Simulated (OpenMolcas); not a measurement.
# Rh⁵⁺ among point charges: CASSCF and CASPT2 levels and susceptibility

How does a field of 5 point charges split the states of Rh⁵⁺, and what χT follows?

Method: state-averaged CASSCF and CASPT2, spin-orbit coupling by RASSI with atomic mean-field integrals. Code: OpenMolcas 26.06.

**1. What is computed**

| Quantity | Value |
| --- | --- |
| Species | Rh⁵⁺ (rhodium, Z = 45, 40 electrons) |
| Basis | ANO-RCC-VDZP [6s5p3d1f], 43 functions |
| Scalar Hamiltonian | DKH2, point nucleus |
| Inactive shells | 1s 2s 2p 3s 3p 3d 4s 4p |
| Active space | 4 electrons in 5 orbitals (4d) |
| Some configurations of this space | 4d4 |
| Orbitals | optimised for each spin and parity, averaged over all roots |

Outer shells as boxes (Hund's rule):

4d4
```
4d [↑ ][↑ ][↑ ][↑ ][  ]
```

The ion sits among 5 point charges of -2 e arranged as a square pyramid (C4v), 1.72 Å from the ion, with the axial distance 1.892 Å.

The work runs as a chain of OpenMolcas steps in one folder; each step below is one input file. Labels, J, g values, rates, χT and fits are worked out afterwards by a script from the matrices that RASSI stores.

**2. Basis and integrals**

Contents of a.inp:

```
&GATEWAY
Coord
1

Rh 0.0 0.0 0.0
Basis=ANO-RCC-VDZP
Group=NoSym
NoMove
AngMom=0.0 0.0 0.0
AMFI
XField
5 Angstrom 0
1.720000 0.000000 0.000000 -2.000000
0.000000 1.720000 0.000000 -2.000000
-1.720000 0.000000 0.000000 -2.000000
0.000000 -1.720000 0.000000 -2.000000
0.000000 0.000000 1.892000 -2.000000
&SEWARD
```

The run is started by

```bash
> OMP_NUM_THREADS=1 MOLCAS_MEM=1689 MOLCAS_PROJECT=a pymolcas a.inp > a.log
```

Output:

```text
Basis set label: RH.ANO-RCC...6S5P3D1F.

      Electronic valence basis set:
      ------------------
      Associated Effective Charge  45.000000 au
      Associated Actual Charge     45.000000 au
      Nuclear Model: Point charge

      Shell  nPrim  nBasis  Cartesian Spherical Contaminant
         s      21       6        X
         p      18       5        X
         d      13       3                 X
         f       6       1                 X
                  Relativistic Douglas-Kroll-Hess integrals:
                    - DKH order of Hamiltonian: 2
                    - DKH order of Properties : 0
                  Atomic mean-field integrals
```

**3. Reference wave functions, quintets, 5 roots**

Contents of a.inp:

```
&RASSCF
FileOrb=start.orb
Symmetry=1
Spin=5
nActEl=4 0 0
Inactive=18
Ras2=5
CIRoot=5 5 1
SDav=5
CIMx=300
Iter=120 100
PrWF=0.3
OrbListing=Nothing
MaxOrb=0
>>> COPY $Project.JobIph JOB001
```

The run is started by

```bash
> OMP_NUM_THREADS=1 MOLCAS_MEM=1689 MOLCAS_PROJECT=a pymolcas a.inp > a.log
```

start.orb holds the contracted functions of the basis, ordered by shell, or the orbitals of the step before.

Output, cut to the lines that bear on the results:

```text
[...]
      Number of active orbitals                  5
[...]
      Spin quantum number                      2.0
[...]
      Active orbitals                            5
[...]
      Number of CSFs                             5
      Number of root(s) required                 5
[...]
      Convergence after  8 iterations
[...]
      Natural orbitals and occupation numbers for root  1
      sym 1:   1.000000   1.000000   0.000000   1.000000   1.000000
      Natural orbitals and occupation numbers for root  2
      sym 1:   0.000000   1.000000   1.000000   1.000000   1.000000
      Natural orbitals and occupation numbers for root  3
      sym 1:   1.000000   1.000000   0.000000   1.000000   1.000000
::    RASSCF root number  1 Total energy:  -4789.84828386
::    RASSCF root number  2 Total energy:  -4789.80040751
::    RASSCF root number  3 Total energy:  -4789.75717798
::    RASSCF root number  4 Total energy:  -4789.75392751
::    RASSCF root number  5 Total energy:  -4789.75392751
```

**4. Reference wave functions, triplets, 45 roots**

Contents of a.inp:

```
&RASSCF
FileOrb=start.orb
Symmetry=1
Spin=3
nActEl=4 0 0
Inactive=18
Ras2=5
CIRoot=45 45 1
SDav=45
CIMx=300
Iter=120 100
PrWF=0.3
OrbListing=Nothing
MaxOrb=0
>>> COPY $Project.JobIph JOB002
```

Output, cut to the lines that bear on the results:

```text
[...]
      Number of active orbitals                  5
[...]
      Spin quantum number                      1.0
[...]
      Active orbitals                            5
[...]
      Number of CSFs                            45
      Number of root(s) required                45
[...]
      Convergence after  7 iterations
[...]
      Natural orbitals and occupation numbers for root  1
      sym 1:   0.324351   1.663534   0.026728   0.982734   1.002653
      Natural orbitals and occupation numbers for root  2
      sym 1:   1.002653   1.663534   0.026728   0.982734   0.324351
      Natural orbitals and occupation numbers for root  3
      sym 1:   1.004252   0.994220   0.016317   0.994220   0.990991
::    RASSCF root number  1 Total energy:  -4789.74835351
::    RASSCF root number  2 Total energy:  -4789.74835351
::    RASSCF root number  3 Total energy:  -4789.74466989
[...]
::    RASSCF root number 27 Total energy:  -4789.64470524
::    RASSCF root number 28 Total energy:  -4789.63583822
::    RASSCF root number 29 Total energy:  -4789.62398528
::    RASSCF root number 30 Total energy:  -4789.62398528
```

**5. CASSCF: singlets, 50 roots**

Contents of a.inp:

```
&RASSCF
FileOrb=start.orb
Symmetry=1
Spin=1
nActEl=4 0 0
Inactive=18
Ras2=5
CIRoot=50 50 1
SDav=50
CIMx=300
Iter=120 100
PrWF=0.3
OrbListing=Nothing
MaxOrb=0
>>> COPY $Project.JobIph JOB003
```

Output, cut to the lines that bear on the results:

```text
[...]
      Number of active orbitals                  5
[...]
      Spin quantum number                      0.0
[...]
      Active orbitals                            5
[...]
      Number of CSFs                            50
      Number of root(s) required                50
[...]
      Convergence after  7 iterations
[...]
      Natural orbitals and occupation numbers for root  1
      sym 1:   0.292089   1.704423   0.079526   1.704423   0.219539
      Natural orbitals and occupation numbers for root  2
      sym 1:   0.779595   1.209525   0.026919   1.462638   0.521323
      Natural orbitals and occupation numbers for root  3
      sym 1:   0.779595   1.462638   0.521323   1.209525   0.026919
::    RASSCF root number  1 Total energy:  -4789.71167114
::    RASSCF root number  2 Total energy:  -4789.70527622
::    RASSCF root number  3 Total energy:  -4789.70527622
[...]
::    RASSCF root number 27 Total energy:  -4789.59368698
::    RASSCF root number 28 Total energy:  -4789.58399510
::    RASSCF root number 29 Total energy:  -4789.57330362
::    RASSCF root number 30 Total energy:  -4789.57330362
```

**6. State interaction with spin-orbit coupling**

Contents of a.inp:

```
&RASSI
NrOfJobIphs=3 5 45 50
1 2 3 4 5
1 2 3 4 5 6 7 8 9 10 11 12 13 14 15 16 17 18 19 20 21 22 23 24 25 26 27
28 29 30 31 32 33 34 35 36 37 38 39 40 41 42 43 44 45
1 2 3 4 5 6 7 8 9 10 11 12 13 14 15 16 17 18 19 20 21 22 23 24 25 26 27
28 29 30 31 32 33 34 35 36 37 38 39 40 41 42 43 44 45 46 47 48 49 50
IphNames
JOB001
JOB002
JOB003
EJob
SpinOrbit
DIPRint=1.0
SOCoupling=1000.0
Subsets=2
Property=9
'ANGMOM' 1 'ANGMOM' 2 'ANGMOM' 3 'MLTPL  1' 1 'MLTPL  1' 2 'MLTPL  1' 3
'AMFI' 1 'AMFI' 2 'AMFI' 3
SOProperty=3
'ANGMOM' 1 'ANGMOM' 2 'ANGMOM' 3
```

The run is started by

```bash
> OMP_NUM_THREADS=1 MOLCAS_MEM=1689 MOLCAS_PROJECT=a pymolcas a.inp > a.log
```

Output, cut to the lines that bear on the results:

```text
SPIN-FREE ENERGIES:
  (Shifted by EMIN (a.u.) =      -4789.8482838604)
 SF State       Relative EMIN(au)   Rel lowest level(eV)    D:o, cm**(-1)      L_eff
     1             0.0000000000        0.0000000000              0.0000         2.0
     2             0.0478763457        1.3027817335          10507.6433         2.0
     3             0.0911058802        2.4791172967          19995.4295         2.0
     4             0.0943563463        2.5675669837          20708.8243         2.0
     5             0.0943563463        2.5675669837          20708.8243         2.0
     6             0.0999303531        2.7192434354          21932.1774         4.3
     7             0.0999303531        2.7192434354          21932.1774         4.3
     8             0.1036139747        2.8194798866          22740.6389         4.6
     9             0.1066260548        2.9014427618          23401.7141         4.5
    10             0.1171606931        3.1881048741          25713.7999         4.3
[...]
Eigenvalues of complex Hamiltonian:
   -----------------------------------
  (Shifted by EMIN (a.u.) =      -4789.8482838604)
 SO State       Relative EMIN(au)   Rel lowest level(eV)    D:o, cm**(-1)     J-value
     1            -0.0035869036        0.0000000000              0.0000         1.5
     2            -0.0035103428        0.0020833242             16.8031         1.5
     3            -0.0020424585        0.0420264919            338.9665         2.1
     4            -0.0020424585        0.0420264919            338.9665         2.1
     5            -0.0015330091        0.0558893156            450.7777         2.3
     6             0.0456022772        1.3385057968          10795.7773         2.2
     7             0.0459419839        1.3477496881          10870.3343         2.1
     8             0.0459419839        1.3477496881          10870.3343         2.1
     9             0.0468981824        1.3737691745          11080.1956         1.5
    10             0.0469945576        1.3763916775          11101.3475         1.5
    11             0.0791799602        2.2522010983          18165.2269         1.4
[...]
```

These steps: 26 s of run time, 1 thread, shared host.

Spin-free states:

| state | degeneracy | E (cm-1) | free-ion L (%) |
| --- | --- | --- | --- |
| quintet | 1 | 0 | D (100) |
| quintet | 1 | 10508 | D (100) |
| quintet | 1 | 19995 | D (100) |
| quintet | 2 | 20709 | D (100) |
| triplet | 2 | 21932 | H (58) |
| triplet | 1 | 22741 | H (68) |
| triplet | 1 | 23402 | H (65) |
| triplet | 1 | 25714 | G (49) |
| triplet | 2 | 26711 | G (25) |
| triplet | 1 | 28540 | F (50) |
| triplet | 1 | 28845 | P (47) |
| triplet | 2 | 29765 | F (50) |
| singlet | 1 | 29983 | I (74) |
| singlet | 2 | 31387 | I (80) |
| triplet | 1 | 32790 | F (68) |
| singlet | 1 | 32940 | I (86) |
| triplet | 1 | 33274 | H (84) |
| triplet | 1 | 33932 | H (64) |
| triplet | 2 | 33991 | H (54) |
| singlet | 1 | 35337 | G (36) |
| triplet | 1 | 37282 | G (58) |
| triplet | 2 | 37493 | H (37) |
| singlet | 2 | 37905 | G (58) |
| singlet | 1 | 38477 | G (52) |

With spin-orbit coupling:

```json
{"E (cm-1)": "0.0", "Degeneracy": "1", "2S+1": "5", "g": ""}
{"E (cm-1)": "16.8", "Degeneracy": "1", "2S+1": "5", "g": ""}
{"E (cm-1)": "339.0", "Degeneracy": "2", "2S+1": "5", "g": "0.00 0.00 3.29"}
{"E (cm-1)": "450.8", "Degeneracy": "1", "2S+1": "5", "g": ""}
{"E (cm-1)": "10796", "Degeneracy": "1", "2S+1": "5", "g": ""}
{"E (cm-1)": "10870", "Degeneracy": "2", "2S+1": "5", "g": "0.00 0.00 4.67"}
{"E (cm-1)": "11080", "Degeneracy": "1", "2S+1": "5", "g": ""}
{"E (cm-1)": "11101", "Degeneracy": "1", "2S+1": "5", "g": ""}
{"E (cm-1)": "18165", "Degeneracy": "1", "2S+1": "5", "g": ""}
{"E (cm-1)": "18487", "Degeneracy": "2", "2S+1": "5", "g": "0.00 0.00 4.10"}
{"E (cm-1)": "19664", "Degeneracy": "1", "2S+1": "5", "g": ""}
{"E (cm-1)": "19690", "Degeneracy": "1", "2S+1": "5", "g": ""}
{"E (cm-1)": "20497", "Degeneracy": "2", "2S+1": "5", "g": "0.00 0.00 4.26"}
{"E (cm-1)": "20571", "Degeneracy": "1", "2S+1": "5", "g": ""}
{"E (cm-1)": "20924", "Degeneracy": "1", "2S+1": "3", "g": ""}
{"E (cm-1)": "21335", "Degeneracy": "1", "2S+1": "5", "g": ""}
{"E (cm-1)": "21480", "Degeneracy": "2", "2S+1": "5", "g": "0.00 0.00 1.09"}
{"E (cm-1)": "21694", "Degeneracy": "1", "2S+1": "5", "g": ""}
{"E (cm-1)": "21807", "Degeneracy": "2", "2S+1": "5", "g": "0.00 0.00 7.74"}
{"E (cm-1)": "22003", "Degeneracy": "1", "2S+1": "5", "g": ""}
{"E (cm-1)": "22195", "Degeneracy": "1", "2S+1": "3", "g": ""}
{"E (cm-1)": "22333", "Degeneracy": "2", "2S+1": "3", "g": "0.00 0.00 1.19"}
{"E (cm-1)": "22647", "Degeneracy": "1", "2S+1": "3", "g": ""}
{"E (cm-1)": "22974", "Degeneracy": "1", "2S+1": "3", "g": ""}
```

The table of states holds 24 of 76 computed; the rest, higher up, is left out. Principal g values are given for doublets only; a zero marks a field direction without first-order Zeeman splitting.

Powder χT (cm³ K/mol): 0.24 at 2 K, 0.58 at 5 K, 0.99 at 10 K, 1.31 at 20 K, 1.55 at 50 K, 1.77 at 100 K, 1.95 at 150 K, 2.09 at 200 K, 2.19 at 250 K, 2.27 at 300 K.

(Continued in part 2 of 2.)

Timing: of two timed runs behind this, the shorter needed 10 s of wall time and the longer 26 s, on one thread (processor not recorded).
